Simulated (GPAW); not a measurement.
# NaTiO3 (Pm-3m) in GPAW: reference runs

How does NaTiO3 come out in PBEsol? The cell is run as given and disturbed.

All numbers are computed with GPAW 26.7.0; they aren't measurements. Logs are shortened: lines on timing, memory, paths and dates and some standing lists are left out, and cuts for length are marked. The log counts tension as positive stress, the text compression.

## 1. Starting point

It takes space group Pm-3m (No. 221, cubic). The conventional cell has a = 3.902 Å, b = 3.902 Å, c = 3.902 Å, α = 90.00°, β = 90.00°, γ = 90.00°. Ti (site symmetry m-3m) is surrounded by 6 O at 1.95 Å. Na (site symmetry m-3m) has 12 O at 2.76 Å as nearest neighbours. Around O (site symmetry 4/mmm) lie 2 Ti at 1.95 Å.

The cell comes from a database or a generator and needn't be the stable form of this composition.

## 2. Single point, PBEsol

Contents of run.py:

```python
from ase import Atoms
from ase.dft.bandgap import bandgap
from ase.io import write
from ase.units import GPa
from gpaw import GPAW, PW, setup_paths

setup_paths.insert(0, '.')

atoms = Atoms(['Ti', 'Na', 'O', 'O', 'O'],
              cell=[[3.902333, 0.0, 0.0],
                    [0.0, 3.902333, 0.0],
                    [0.0, 0.0, 3.902333]],
              scaled_positions=[[0.5, 0.5, 0.5],
                                [0.0, 0.0, 0.0],
                                [0.0, 0.5, 0.5],
                                [0.5, 0.0, 0.5],
                                [0.5, 0.5, 0.0]],
              pbc=True)

calc = GPAW(mode=PW(800),
            xc='PBEsol',
            kpts={'size': (7, 7, 7), 'gamma': True},
            occupations={'name': 'fermi-dirac', 'width': 0.05},
            nbands=34,
            convergence={'density': 1e-05, 'energy': 1e-05},
            maxiter=150,
            txt='gpaw.txt')
atoms.calc = calc
energy = atoms.get_potential_energy()
forces = atoms.get_forces()
stress = atoms.get_stress()
calc.write('gs.gpw')
write('result.traj', atoms)
print(f'Energy: {energy:.6f} eV')
print('Forces (eV/A):')
print(forces.round(4))
print('Stress (GPa):', (stress / GPa).round(3))
print('Fermi level:', round(calc.get_fermi_level(), 4), 'eV')
print(f'Gap: {bandgap(calc)[0]:.4f} eV, direct: {bandgap(calc, direct=True)[0]:.4f} eV')
```

Potentials or basis: PAW data sets generated in the run's folder for this functional, pw.

Run with:

```console
gpaw-setup -f PBEsol Na O Ti
OMP_NUM_THREADS=1 python run.py
```

gpaw.txt:

```text
__  _  _
 | _ |_)|_||  |
 |__||  | ||/\| - 26.7.0

Input parameters:
  mode=PW(ecut=800.0),
  convergence={'density': 1e-05, 'energy': 1e-05},
  kpts=MonkhorstPack(size=(7, 7, 7), gamma=True),
  maxiter=150,
  nbands=34,
  occupations=Occupations(name='fermi-dirac', width=0.05),
  xc=XC(name='PBEsol')

Diagonalizing LCAO Hamiltonian
Converting LCAO to pw mode
   .---------.
  /|         |
 * |         |
 |O|   Ti    |
 | |         |
 | .--O------.
 |/    O    /
 Na--------*

Atoms  # Å, Bohr magnetons
|   | symbol |        x |        y |        z |    initial magnetic moments |
|---|--------|----------|----------|----------|-----------------------------|
| 0 |     Ti | 1.951167 | 1.951167 | 1.951167 | ( 0.0000,  0.0000,  0.0000) |
| 1 |     Na | 0.000000 | 0.000000 | 0.000000 | ( 0.0000,  0.0000,  0.0000) |
| 2 |      O | 0.000000 | 1.951167 | 1.951167 | ( 0.0000,  0.0000,  0.0000) |
| 3 |      O | 1.951167 | 0.000000 | 1.951167 | ( 0.0000,  0.0000,  0.0000) |
| 4 |      O | 1.951167 | 1.951167 | 0.000000 | ( 0.0000,  0.0000,  0.0000) |

Unit cell  # Å
| periodic |        x |        y |        z |  lengths |    angles |
|----------|----------|----------|----------|----------|-----------|
|      yes | 3.902333 | 0.000000 | 0.000000 | 3.902333 | 90.000000 |
|      yes | 0.000000 | 3.902333 | 0.000000 | 3.902333 | 90.000000 |
|      yes | 0.000000 | 0.000000 | 3.902333 | 3.902333 | 90.000000 |

Number of symmetries: 48
Symmetry operations  # r_c * U_cc + t_c -> r_c
|    | kind |            matrix            |
|----|------|------------------------------|
|  0 |  E   |  1, 0, 0,  0, 1, 0,  0, 0, 1 |
|  1 |  σ   |  1, 0, 0,  0, 1, 0,  0, 0,-1 |
|  2 |  σ   |  1, 0, 0,  0, 0, 1,  0, 1, 0 |
|  3 |  C4  |  1, 0, 0,  0, 0, 1,  0,-1, 0 |
|  4 |  C4  |  1, 0, 0,  0, 0,-1,  0, 1, 0 |
|  5 |  σ   |  1, 0, 0,  0, 0,-1,  0,-1, 0 |
|  6 |  σ   |  1, 0, 0,  0,-1, 0,  0, 0, 1 |
|  7 |  C2  |  1, 0, 0,  0,-1, 0,  0, 0,-1 |
|  8 |  σ   |  0, 1, 0,  1, 0, 0,  0, 0, 1 |
|  9 |  C2  |  0, 1, 0,  1, 0, 0,  0, 0,-1 |
| 10 |  C3  |  0, 1, 0,  0, 0, 1,  1, 0, 0 |
| 11 |  S6  |  0, 1, 0,  0, 0, 1, -1, 0, 0 |
| 12 |  S6  |  0, 1, 0,  0, 0,-1,  1, 0, 0 |
| 13 |  C3  |  0, 1, 0,  0, 0,-1, -1, 0, 0 |
| 14 |  C4  |  0, 1, 0, -1, 0, 0,  0, 0, 1 |
| 15 |  S4  |  0, 1, 0, -1, 0, 0,  0, 0,-1 |
| 16 |  C3  |  0, 0, 1,  1, 0, 0,  0, 1, 0 |
| 17 |  S6  |  0, 0, 1,  1, 0, 0,  0,-1, 0 |
| 18 |  σ   |  0, 0, 1,  0, 1, 0,  1, 0, 0 |
| 19 |  C4  |  0, 0, 1,  0, 1, 0, -1, 0, 0 |
| 20 |  C2  |  0, 0, 1,  0,-1, 0,  1, 0, 0 |
| 21 |  S4  |  0, 0, 1,  0,-1, 0, -1, 0, 0 |
| 22 |  S6  |  0, 0, 1, -1, 0, 0,  0, 1, 0 |
| 23 |  C3  |  0, 0, 1, -1, 0, 0,  0,-1, 0 |
| 24 |  S6  |  0, 0,-1,  1, 0, 0,  0, 1, 0 |
| 25 |  C3  |  0, 0,-1,  1, 0, 0,  0,-1, 0 |
| 26 |  C4  |  0, 0,-1,  0, 1, 0,  1, 0, 0 |
| 27 |  σ   |  0, 0,-1,  0, 1, 0, -1, 0, 0 |
| 28 |  S4  |  0, 0,-1,  0,-1, 0,  1, 0, 0 |
| 29 |  C2  |  0, 0,-1,  0,-1, 0, -1, 0, 0 |
| 30 |  C3  |  0, 0,-1, -1, 0, 0,  0, 1, 0 |
| 31 |  S6  |  0, 0,-1, -1, 0, 0,  0,-1, 0 |
| 32 |  C4  |  0,-1, 0,  1, 0, 0,  0, 0, 1 |
| 33 |  S4  |  0,-1, 0,  1, 0, 0,  0, 0,-1 |
| 34 |  S6  |  0,-1, 0,  0, 0, 1,  1, 0, 0 |
| 35 |  C3  |  0,-1, 0,  0, 0, 1, -1, 0, 0 |
| 36 |  C3  |  0,-1, 0,  0, 0,-1,  1, 0, 0 |
| 37 |  S6  |  0,-1, 0,  0, 0,-1, -1, 0, 0 |
| 38 |  σ   |  0,-1, 0, -1, 0, 0,  0, 0, 1 |
| 39 |  C2  |  0,-1, 0, -1, 0, 0,  0, 0,-1 |
| 40 |  σ   | -1, 0, 0,  0, 1, 0,  0, 0, 1 |
| 41 |  C2  | -1, 0, 0,  0, 1, 0,  0, 0,-1 |
| 42 |  C2  | -1, 0, 0,  0, 0, 1,  0, 1, 0 |
| 43 |  S4  | -1, 0, 0,  0, 0, 1,  0,-1, 0 |
| 44 |  S4  | -1, 0, 0,  0, 0,-1,  0, 1, 0 |
| 45 |  C2  | -1, 0, 0,  0, 0,-1,  0,-1, 0 |
| 46 |  C2  | -1, 0, 0,  0,-1, 0,  0, 0, 1 |
| 47 |  i   | -1, 0, 0,  0,-1, 0,  0, 0,-1 |

BZ-sampling:
  Number of BZ points: 343
  Number of IBZ points: 20

  Monkhorst-Pack size: [7, 7, 7]
  Monkhorst-Pack shift: [0, 0, 0]

K-points  # in reciprocal-cell coordinates
|     |                                coordinates |     weight |
|-----|--------------------------------------------|------------|
|   0 | (  0.00000000,   0.00000000,   0.00000000) | 0.00291545 |
|   1 | (  0.14285714,   0.00000000,   0.00000000) | 0.01749271 |
|   2 | (  0.14285714,   0.14285714,   0.00000000) | 0.03498542 |
|   3 | (  0.14285714,   0.14285714,   0.14285714) | 0.02332362 |
|   4 | (  0.28571429,   0.00000000,   0.00000000) | 0.01749271 |
|   5 | (  0.28571429,   0.14285714,   0.00000000) | 0.06997085 |
|   6 | (  0.28571429,   0.14285714,   0.14285714) | 0.06997085 |
|   7 | (  0.28571429,   0.28571429,   0.00000000) | 0.03498542 |
|   8 | (  0.28571429,   0.28571429,   0.14285714) | 0.06997085 |
|   9 | (  0.28571429,   0.28571429,   0.28571429) | 0.02332362 |
| ... |                                            |            |
|  19 | (  0.42857143,   0.42857143,   0.42857143) | 0.02332362 |

Plane wave coefficients: 3076
Cutoff: 800.0 eV

Spin-components: 1 (collinear spins)
Bands:           34
Projectors:      26
Spin-degeneracy: 2
Datatype:        complex128

Parallelization:
  kpt:    1
  domain: 1
  band:   1

Density:
  Valence electrons: 37.0
  Components: 1
  Grid points: [27 27 27]
  Charge: 0.0  # |e|

Potential:
  Grid points: [27 27 27]

species:
  Ti:
    name:    Titanium
    Z:       22.0
    valence: 12
    core:    10
    charge:  0.0  # [|e|]
    compensation charges:
      type: gauss
      rc: 0.38  # [Å]
      lmax: 2
    cutoffs:
      filter: 2.23  # [Å]
      core: 1.02  # [Å]
    projectors
    | kind |    occ | energy [eV] | rcut [Å] |
    |------|--------|-------------|----------|
    |   3s |  2.000 |     -62.441 |    1.270 |
    |   4s |  2.000 |      -4.477 |    1.270 |
    |   3p |  6.000 |     -38.776 |    1.058 |
    |   4p |  0.000 |      -1.449 |    1.058 |
    |   3d |  2.000 |      -4.275 |    1.058 |
    |    d |        |      22.937 |    1.058 |

    Using partial waves for Ti as LCAO basis

  Na:
    name:    Sodium
    Z:       11.0
    valence: 7
    core:    4
    charge:  0.0  # [|e|]
    compensation charges:
      type: gauss
      rc: 0.37  # [Å]
      lmax: 2
    cutoffs:
      filter: 2.17  # [Å]
      core: 2.59  # [Å]
    projectors
    | kind |    occ | energy [eV] | rcut [Å] |
    |------|--------|-------------|----------|
    |   3s |  1.000 |      -2.705 |    1.201 |
    |   2p |  6.000 |     -28.654 |    1.217 |
    |   3p |  0.000 |      -0.730 |    1.217 |
    |    s |        |      24.506 |    1.201 |
    |    d |        |       0.000 |    1.238 |

    Using partial waves for Na as LCAO basis

  O:
    name:    Oxygen
    Z:       8.0
    valence: 6
    core:    2
    charge:  0.0  # [|e|]
    compensation charges:
      type: gauss
      rc: 0.21  # [Å]
      lmax: 2
    cutoffs:
      filter: 1.17  # [Å]
      core: 0.83  # [Å]
    projectors
    | kind |    occ | energy [eV] | rcut [Å] |
    |------|--------|-------------|----------|
    |   2s |  2.000 |     -23.808 |    0.688 |
    |   2p |  4.000 |      -8.972 |    0.598 |
    |    s |        |       3.404 |    0.688 |
    |    p |        |      18.239 |    0.598 |
    |    d |        |       0.000 |    0.619 |

    Using partial waves for O as LCAO basis

Reference energy: -33707.630978  # eV

eigensolver:
  PPCG
  Converge bands: occupied
  niter=2

density mixing:
  MSR1-Mixer
  Pratt-step length: 0.05
  Maximum mixing coefficient: 0.75
  Old densities: 10
  SVD Regularization: 0.005
  Good broyden scale: 1.0
  Trust region scale: 1.0
  Backstep threshold: 4.0
  History deletion threshold: 6.0
  Fourier metric: weight=20.0, sigma=0.015

occupation numbers:
  Fermi-Dirac:
    width: 0.0500  # eV

poisson solver:
  ecut: 6400.0  # eV

xc functional:
  name: PBEsol with 2 nearest neighbor stencil

convergence criteria:
- Maximum integral of absolute [dens]ity change: 1e-05 electrons / valence electron
- Maximum [total energy] change in last 3 cyles: 1e-05 eV / valence electron
- Maximum integral of absolute [eigenst]ate change: 4e-08 eV^2 / valence electron
maximum number of iterations: 150

SCF iterations
|iter     | |      energy | eigst |  dens |
|---------|-|-------------|-------|-------|
|iter:   1| |  -39.978910 | -0.09 |       |
|iter:   2| |  -38.787028 | -2.04 | -0.93 |
|iter:   3| |  -36.348616 | -1.14 | -1.00 |
|iter:   4| |  -36.206857 | -2.41 | -1.50 |
|iter:   5| |  -36.173838 | -2.87 | -1.70 |
|iter:   6| |  -36.170522 | -3.98 | -2.17 |
|iter:   7| |  -36.170606 | -5.22 | -2.94 |
|iter:   8| |  -36.170615c| -6.23 | -3.55 |
|iter:   9| |  -36.170616c| -7.92c| -4.31 |
|iter:  10| |  -36.170616c| -8.06c| -5.06c|

Converged in 10 steps
Energy contributions relative to reference atoms: (reference = -33707.630978)

Energy contributions:
  Kinetic:          32.152112
  Coulomb:         -39.217495
  Zero:              0.845792
  External:          0.000000
  Xc:              -29.934151
  Entropy:          -0.033746
  Spinorbit:         0.000000
  ----------------------------
  Free energy:     -36.187489
  Extrapolated:    -36.170616

dipole moment: (-14.605467, -14.605467, -14.605467)  # |e|*Ang

Fermi level: 2.469
Eigenvalues  # (at kpt = [0.000, 0.000, 0.000])
| band index |      eig [eV] | occ [0-2] |
|------------|---------------|-----------|
|          0 |       -53.276 |     2.000 |
|        ... |               |           |
|         11 |        -0.131 |     2.000 |
|         12 |        -0.131 |     2.000 |
|         13 |         1.833 |     2.000 |
|         14 |         1.833 |     2.000 |
|         15 |         1.833 |     2.000 |
|         16 |         2.322 |     1.901 |
|         17 |         2.322 |     1.901 |
|         18 |         2.322 |     1.901 |
|         19 |         5.009 |     0.000 |
|         20 |         5.009 |     0.000 |
|         21 |         5.009 |     0.000 |
|         22 |         7.268 |     0.000 |
|         23 |         7.268 |     0.000 |
|         24 |         8.130 |     0.000 |
|         25 |        14.284 |     0.000 |
|         26 |        14.284 |     0.000 |
|        ... |               |           |
|         33 |        19.509 |     0.000 |

No gap
No difference between direct/indirect transitions

Forces  # eV/Ang
|        x |        y |        z |
|----------|----------|----------|
| -0.00000 | -0.00000 | -0.00000 |  # Ti   0
|  0.00000 |  0.00000 |  0.00000 |  # Na   1
| -0.00000 |  0.00000 |  0.00000 |  # O    2
|  0.00000 | -0.00000 |  0.00000 |  # O    3
| -0.00000 |  0.00000 | -0.00000 |  # O    4

Stress tensor  # eV/Ang^3
|        x |        y |        z |
|----------|----------|----------|
| 0.033092 | 0.000000 | 0.000000 |
| 0.000000 | 0.033092 | 0.000000 |
| 0.000000 | 0.000000 | 0.033092 |

# Writing to gs.gpw (mode='')
```

Wall time 48 s (1 thread of Arm Neoverse V1, shared host); peak memory 0.21 GiB.

What came out:

```
Free energy            : -36.1875 eV
Pressure               : -5.3 GPa
Band gap on the k mesh : none (metal or under the smearing width)
```

Caveat: an odd number of electrons without spin polarisation forces a metal; a magnetic or distorted state may lie lower; semilocal functionals often make such compounds metallic where correlation or magnetic order opens a gap, which also shifts bond lengths.

[end of part 1 of 2]
